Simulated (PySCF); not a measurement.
# He with other numerical set-ups

The method stays; parts of the set-up, such as the basis or the Hamiltonian, are changed.

The runs use PySCF 2.14.0; each script names its method and basis.

1 further run of the same task is left out (it didn't finish).

## 1. The atom

He: 1 atom, charge 0, spin multiplicity 1.

## 2. The run that the others are compared with

Input file input.py:

```python
from pyscf import gto, dft

mol = gto.M(
    atom='He 0 0 0',
    basis='def2-svp',
    charge=0,
    spin=0,
    verbose=4,
)
mf = dft.RKS(mol, xc='bp86')
mf.kernel()
mf.analyze()
print('orbital energies (hartree):', mf.mo_energy[..., max(0, mol.nelec[1]-3):mol.nelec[0]+3].round(4))
```

Started as:

```sh
> OMP_NUM_THREADS=1 python input.py
```

The log of this run is left out.

It gives: E(SCF) = -2.898125 Eh, 4 cycles.

## 3. Jorge-tzp-dkh (X2C on)

Edit 1 changes basis set: def2-svp → jorge-tzp-dkh; spin-free X2C: off → on.

Changes to input.py since step 2:

```diff
@@ -4,3 +4,3 @@
     atom='He 0 0 0',
-    basis='def2-svp',
+    basis='jorge-tzp-dkh',
     charge=0,
@@ -10,2 +10,3 @@
 mf = dft.RKS(mol, xc='bp86')
+mf = mf.sfx2c1e()
 mf.kernel()
```

Started as:

```sh
> OMP_NUM_THREADS=1 python input.py
```

The program printed:

```text
[lines on the frontier levels of each cycle are left out]
PySCF version 2.14.0

[INPUT] verbose = 4
[INPUT] num. atoms = 1
[INPUT] num. electrons = 2
[INPUT] charge = 0
[INPUT] spin (= nelec alpha-beta = 2S) = 0
[INPUT] symmetry False subgroup None
[INPUT] Mole.unit = angstrom
[INPUT] Symbol           X                Y                Z      unit          X                Y                Z       unit  Magmom
[INPUT]  1 He     0.000000000000   0.000000000000   0.000000000000 AA    0.000000000000   0.000000000000   0.000000000000 Bohr   0.0

nuclear repulsion = 0
number of shells = 6
number of NR pGTOs = 16
number of NR cGTOs = 14
basis = jorge-tzp-dkh
ecp = {}

******** <class 'pyscf.x2c.sfx2c1e.sfX2C1eRKS'> ********
method = sfX2C1eRKS
initial guess = minao
damping factor = 0
level_shift factor = 0
DIIS = <class 'pyscf.scf.diis.CDIIS'>
diis_start_cycle = 1
diis_space = 8
diis_damp = 0
SCF conv_tol = 1e-09
SCF conv_tol_grad = None
SCF max_cycles = 50
direct_scf = True
direct_scf_tol = 1e-13
XC library pyscf.dft.libxc version 7.0.0
    S. Lehtola, C. Steigemann, M. J.T. Oliveira, and M. A.L. Marques.,  SoftwareX 7, 1–5 (2018)
XC functionals = bp86
    A. D. Becke.,  Phys. Rev. A 38, 3098 (1988)
    J. P. Perdew.,  Phys. Rev. B 33, 8822 (1986)
radial grids:
    Treutler-Ahlrichs [JCP 102, 346 (1995); DOI:10.1063/1.469408] (M4) radial grids

becke partition: Becke, JCP 88, 2547 (1988); DOI:10.1063/1.454033
pruning grids: <function nwchem_prune>
grids dens level: 3
symmetrized grids: False
atomic radii adjust function: <function treutler_atomic_radii_adjust>
small_rho_cutoff = 0

******** <class 'pyscf.x2c.sfx2c1e.SpinFreeX2CHelper'> ********
approx = 1e
xuncontract = 1
Set gradient conv threshold to 3.16228e-05
Initial guess from minao.
tot grids = 7936
init E= -2.90360823644679
cycle= 1 E= -2.90417537977016  delta_E= -0.000567  |g|= 0.00489  |ddm|= 0.0386
cycle= 2 E= -2.90417827494761  delta_E= -2.9e-06  |g|= 0.00156  |ddm|= 0.00336
cycle= 3 E= -2.90417873629034  delta_E= -4.61e-07  |g|= 7.8e-05  |ddm|= 0.0011
cycle= 4 E= -2.90417873733396  delta_E= -1.04e-09  |g|= 1.32e-09  |ddm|= 4.72e-05
cycle= 5 E= -2.90417873733396  delta_E= 4.44e-16  |g|= 6.75e-10  |ddm|= 3.27e-10
Extra cycle  E= -2.90417873733396  delta_E= -1.33e-15  |g|= 2.23e-10  |ddm|= 4.93e-10
converged SCF energy = -2.90417873733396
**** SCF Summaries ****
Total Energy =                          -2.904178737333957
Nuclear Repulsion Energy =               0.000000000000000
One-electron Energy =                   -3.878115821498928
Two-electron Energy =                    0.973937084164971
Two-electron Coulomb Energy =            2.038056629835019
DFT Exchange-Correlation Energy =       -1.064119545670049
**** MO energy ****
MO #1   energy= -0.579809921373352 occ= 2
MO #2   energy= 0.630037158946286  occ= 0
MO #3   energy= 1.2430335230025    occ= 0
MO #4   energy= 1.24303352302986   occ= 0
MO #5   energy= 1.24303352303197   occ= 0
MO #6   energy= 5.59748551252973   occ= 0
MO #7   energy= 5.59748551253076   occ= 0
MO #8   energy= 5.59748551253913   occ= 0
MO #9   energy= 5.59748551254262   occ= 0
MO #10  energy= 5.59748551254613   occ= 0
MO #11  energy= 5.74401737923904   occ= 0
MO #12  energy= 7.7242365149597    occ= 0
MO #13  energy= 7.72423651497888   occ= 0
MO #14  energy= 7.72423651500007   occ= 0
 ** Mulliken pop on meta-lowdin orthogonal AOs  **
 ** Mulliken pop  **
pop of  0 He 1s           1.99988
pop of  0 He 2s           0.00005
pop of  0 He 3s           0.00007
pop of  0 He 2px          0.00000
pop of  0 He 2py          0.00000
pop of  0 He 2pz          0.00000
pop of  0 He 3px          0.00000
pop of  0 He 3py          0.00000
pop of  0 He 3pz          0.00000
pop of  0 He 3dxy         0.00000
pop of  0 He 3dyz         0.00000
pop of  0 He 3dz^2        0.00000
pop of  0 He 3dxz         0.00000
pop of  0 He 3dx2-y2      0.00000
 ** Mulliken atomic charges  **
charge of    0He =     -0.00000
Dipole moment(X, Y, Z, Debye): -0.00000, -0.00000, -0.00000
orbital energies (hartree): [-0.5798  0.63    1.243   1.243 ]
```

It took 0.46 s on 1 thread of AMD EPYC 9R45, shared host; peak memory 0.13 GiB.

This run: E(SCF) = -2.904179 Eh, 5 cycles.

## 4. Ano-rcc-vdzp (X2C on)

Edit 2 changes basis set: def2-svp → ano-rcc-vdzp; spin-free X2C: off → on.

Changes to input.py since step 2:

```diff
@@ -4,3 +4,3 @@
     atom='He 0 0 0',
-    basis='def2-svp',
+    basis='ano-rcc-vdzp',
     charge=0,
@@ -10,2 +10,3 @@
 mf = dft.RKS(mol, xc='bp86')
+mf = mf.sfx2c1e()
 mf.kernel()
```

Started as:

```sh
> OMP_NUM_THREADS=1 python input.py
```

The program printed (excerpt; [...] marks lines left out):

```text
[... 13 set-up lines left out, the same as in an earlier log ...]
number of shells = 2
number of NR pGTOs = 21
number of NR cGTOs = 5
basis = ano-rcc-vdzp
[... 37 set-up lines left out, the same as in an earlier log ...]
init E= -2.9057437446094
cycle= 1 E= -2.90574495236309  delta_E= -1.21e-06  |g|= 0.00088  |ddm|= 0.00203
cycle= 2 E= -2.9057450950727  delta_E= -1.43e-07  |g|= 0.000302  |ddm|= 0.000699
cycle= 3 E= -2.90574511418799  delta_E= -1.91e-08  |g|= 2.77e-09  |ddm|= 0.000179
cycle= 4 E= -2.90574511418799  delta_E= -4.44e-16  |g|= 1.71e-09  |ddm|= 6.27e-10
Extra cycle  E= -2.90574511418799  delta_E=    0  |g|= 5.88e-10  |ddm|= 1.36e-09
converged SCF energy = -2.90574511418799
**** SCF Summaries ****
Total Energy =                          -2.905745114187992
Nuclear Repulsion Energy =               0.000000000000000
One-electron Energy =                   -3.884658618079227
Two-electron Energy =                    0.978913503891236
Two-electron Coulomb Energy =            2.046002193904531
DFT Exchange-Correlation Energy =       -1.067088690013295
**** MO energy ****
MO #1   energy= -0.577084911051361 occ= 2
MO #2   energy= 1.1903457983189    occ= 0
MO #3   energy= 1.19034579832669   occ= 0
MO #4   energy= 1.19034579833641   occ= 0
MO #5   energy= 1.20251735334327   occ= 0
 ** Mulliken pop on meta-lowdin orthogonal AOs  **
 ** Mulliken pop  **
pop of  0 He 1s           2.00000
pop of  0 He 2s           0.00000
pop of  0 He 2px          0.00000
pop of  0 He 2py          0.00000
pop of  0 He 2pz          0.00000
 ** Mulliken atomic charges  **
charge of    0He =     -0.00000
Dipole moment(X, Y, Z, Debye): -0.00000,  0.00000,  0.00000
orbital energies (hartree): [-0.5771  1.1903  1.1903  1.1903]
```

It took 0.46 s on 1 thread of AMD EPYC 9R45, shared host.

Result: E(SCF) = -2.905745 Eh, 4 cycles.

## 5. Jorge-dzp-dkh (X2C on)

Edit 3 changes basis set: def2-svp → jorge-dzp-dkh; spin-free X2C: off → on.

Changes to input.py since step 2:

```diff
@@ -4,3 +4,3 @@
     atom='He 0 0 0',
-    basis='def2-svp',
+    basis='jorge-dzp-dkh',
     charge=0,
@@ -10,2 +10,3 @@
 mf = dft.RKS(mol, xc='bp86')
+mf = mf.sfx2c1e()
 mf.kernel()
```

Started as:

```sh
> OMP_NUM_THREADS=1 python input.py
```

The program printed (excerpt; [...] marks lines left out):

```text
[... 13 set-up lines left out, the same as in an earlier log ...]
number of shells = 3
number of NR pGTOs = 7
[... 1 set-up line left out, the same as in an earlier log ...]
basis = jorge-dzp-dkh
[... 37 set-up lines left out, the same as in an earlier log ...]
init E= -2.89736964167554
cycle= 1 E= -2.89824821319863  delta_E= -0.000879  |g|= 0.00237  |ddm|= 0.00517
cycle= 2 E= -2.89824933819584  delta_E= -1.12e-06  |g|= 0.00081  |ddm|= 0.00265
cycle= 3 E= -2.89824948719462  delta_E= -1.49e-07  |g|= 5.45e-09  |ddm|= 0.000675
cycle= 4 E= -2.89824948719462  delta_E= 1.33e-15  |g|= 3.36e-09  |ddm|= 1.74e-09
Extra cycle  E= -2.89824948719462  delta_E=    0  |g|= 1.15e-09  |ddm|= 3.76e-09
converged SCF energy = -2.89824948719462
**** SCF Summaries ****
Total Energy =                          -2.898249487194619
Nuclear Repulsion Energy =               0.000000000000000
One-electron Energy =                   -3.880320708660993
Two-electron Energy =                    0.982071221466374
Two-electron Coulomb Energy =            2.050151992106735
DFT Exchange-Correlation Energy =       -1.068080770640361
**** MO energy ****
MO #1   energy= -0.571509140636532 occ= 2
MO #2   energy= 1.06825305403129   occ= 0
MO #3   energy= 2.27283939100277   occ= 0
MO #4   energy= 2.2728393910164    occ= 0
MO #5   energy= 2.27283939103359   occ= 0
 ** Mulliken pop on meta-lowdin orthogonal AOs  **
 ** Mulliken pop  **
pop of  0 He 1s           2.00000
pop of  0 He 2s           0.00000
pop of  0 He 2px          0.00000
pop of  0 He 2py          0.00000
pop of  0 He 2pz          0.00000
 ** Mulliken atomic charges  **
charge of    0He =     -0.00000
Dipole moment(X, Y, Z, Debye): -0.00000, -0.00000, -0.00000
orbital energies (hartree): [-0.5715  1.0683  2.2728  2.2728]
```

Wall time 0.45 s (1 thread of AMD EPYC 9R45, shared host); peak memory 0.13 GiB.

Result: E(SCF) = -2.898249 Eh, 4 cycles.

## 6. Sto-3g

Edit 4 changes basis set: def2-svp → sto-3g.

Changes to input.py since step 2:

```diff
@@ -4,3 +4,3 @@
     atom='He 0 0 0',
-    basis='def2-svp',
+    basis='sto-3g',
     charge=0,
```

Started as:

```sh
> OMP_NUM_THREADS=1 python input.py
```

The program printed:

```text
[... 13 set-up lines left out, the same as in an earlier log ...]
number of shells = 1
number of NR pGTOs = 3
number of NR cGTOs = 1
basis = sto-3g
[... 2 set-up lines left out, the same as in an earlier log ...]
******** <class 'pyscf.dft.rks.RKS'> ********
method = RKS
[... 29 set-up lines left out, the same as in an earlier log ...]
init E= -2.8401324324882
cycle= 1 E= -2.84436188221943  delta_E= -0.00423  |g|=    0  |ddm|= 0.00811
cycle= 2 E= -2.84436188221943  delta_E=    0  |g|=    0  |ddm|=    0
Extra cycle  E= -2.84436188221943  delta_E=    0  |g|=    0  |ddm|=    0
converged SCF energy = -2.84436188221943
**** SCF Summaries ****
Total Energy =                          -2.844361882219431
Nuclear Repulsion Energy =               0.000000000000000
One-electron Energy =                   -3.863496900275046
Two-electron Energy =                    1.019135018055616
Two-electron Coulomb Energy =            2.111425885470144
DFT Exchange-Correlation Energy =       -1.092290867414529
**** MO energy ****
MO #1   energy= -0.517764245697757 occ= 2
 ** Mulliken pop on meta-lowdin orthogonal AOs  **
 ** Mulliken pop  **
pop of  0 He 1s           2.00000
 ** Mulliken atomic charges  **
charge of    0He =     -0.00000
Dipole moment(X, Y, Z, Debye):  0.00000,  0.00000,  0.00000
orbital energies (hartree): [-0.5178]
```

Wall time 0.47 s (1 thread of AMD EPYC 9R45, shared host).

Outcome: E(SCF) = -2.844362 Eh (+1.4630 eV from the base), 2 cycles.

## 7. Density fitting def2-universal-jkfit

Edit 5 changes density fitting: none → def2-universal-jkfit.

Changes to input.py since step 2:

```diff
@@ -10,2 +10,3 @@
 mf = dft.RKS(mol, xc='bp86')
+mf = mf.density_fit(auxbasis='def2-universal-jkfit')
 mf.kernel()
```

Started as:

```sh
> OMP_NUM_THREADS=1 python input.py
```

The program printed (excerpt; [...] marks lines left out):

```text
[... 16 set-up lines left out, the same as in an earlier log ...]
basis = def2-svp
[... 2 set-up lines left out, the same as in an earlier log ...]
******** <class 'pyscf.df.df_jk.DFRKS'> ********
method = DFRKS
[... 10 set-up lines left out, the same as in an earlier log ...]
direct_scf = False
[... 17 set-up lines left out, the same as in an earlier log ...]
init E= -2.89728951998487
cycle= 1 E= -2.89817859473698  delta_E= -0.000889  |g|= 0.00254  |ddm|= 0.00575
cycle= 2 E= -2.89817989714247  delta_E= -1.3e-06  |g|= 0.000864  |ddm|= 0.00284
cycle= 3 E= -2.89818006688519  delta_E= -1.7e-07  |g|= 6.7e-09  |ddm|= 0.000721
cycle= 4 E= -2.89818006688519  delta_E=    0  |g|= 4.13e-09  |ddm|= 2.14e-09
Extra cycle  E= -2.89818006688519  delta_E=    0  |g|= 1.4e-09  |ddm|= 4.61e-09
converged SCF energy = -2.89818006688519
**** SCF Summaries ****
Total Energy =                          -2.898180066885188
Nuclear Repulsion Energy =               0.000000000000000
One-electron Energy =                   -3.880344849349453
Two-electron Energy =                    0.982164782464265
Two-electron Coulomb Energy =            2.050328232344572
DFT Exchange-Correlation Energy =       -1.068163449880307
**** MO energy ****
MO #1   energy= -0.571399776128749 occ= 2
MO #2   energy= 1.07077326675059   occ= 0
MO #3   energy= 1.61943311539962   occ= 0
MO #4   energy= 1.61943311539962   occ= 0
MO #5   energy= 1.61943311539962   occ= 0
 ** Mulliken pop on meta-lowdin orthogonal AOs  **
 ** Mulliken pop  **
pop of  0 He 1s           2.00000
pop of  0 He 2s           0.00000
pop of  0 He 2px          0.00000
pop of  0 He 2py          0.00000
pop of  0 He 2pz          0.00000
 ** Mulliken atomic charges  **
charge of    0He =      0.00000
Dipole moment(X, Y, Z, Debye):  0.00000, -0.00000,  0.00000
orbital energies (hartree): [-0.5714  1.0708  1.6194  1.6194]
```

It took 0.4 s on 1 thread of AMD EPYC 9R45, shared host.

Outcome: E(SCF) = -2.898180 Eh (-0.0015 eV from the base), 4 cycles.

## 8. Side by side

```
                                 run  E(SCF) (hartree)  from base (eV)  cycles  gap (eV)  functions
                                base         -2.898125               0       4     44.67          5
              jorge-tzp-dkh (X2C on)         -2.904179  not comparable       5     32.92         14
               ano-rcc-vdzp (X2C on)         -2.905745  not comparable       4     48.09          5
              jorge-dzp-dkh (X2C on)         -2.898249  not comparable       4     44.62          5
                              sto-3g         -2.844362         +1.4630       2       n/a          1
density fitting def2-universal-jkfit         -2.898180         -0.0015       4     44.69          5
```

Wall time on 1 thread of AMD EPYC 9R45, shared host, start-up included: base 0.37 s; jorge-tzp-dkh (X2C on) 0.46 s; ano-rcc-vdzp (X2C on) 0.46 s; jorge-dzp-dkh (X2C on) 0.45 s; sto-3g 0.47 s; density fitting def2-universal-jkfit 0.4 s.

What this shows: Of the runs whose energies can be compared, “sto-3g” moves the SCF energy most (+1.463 eV). sto-3g (1 functions) gives an energy 1.46 eV higher than def2-svp (5).
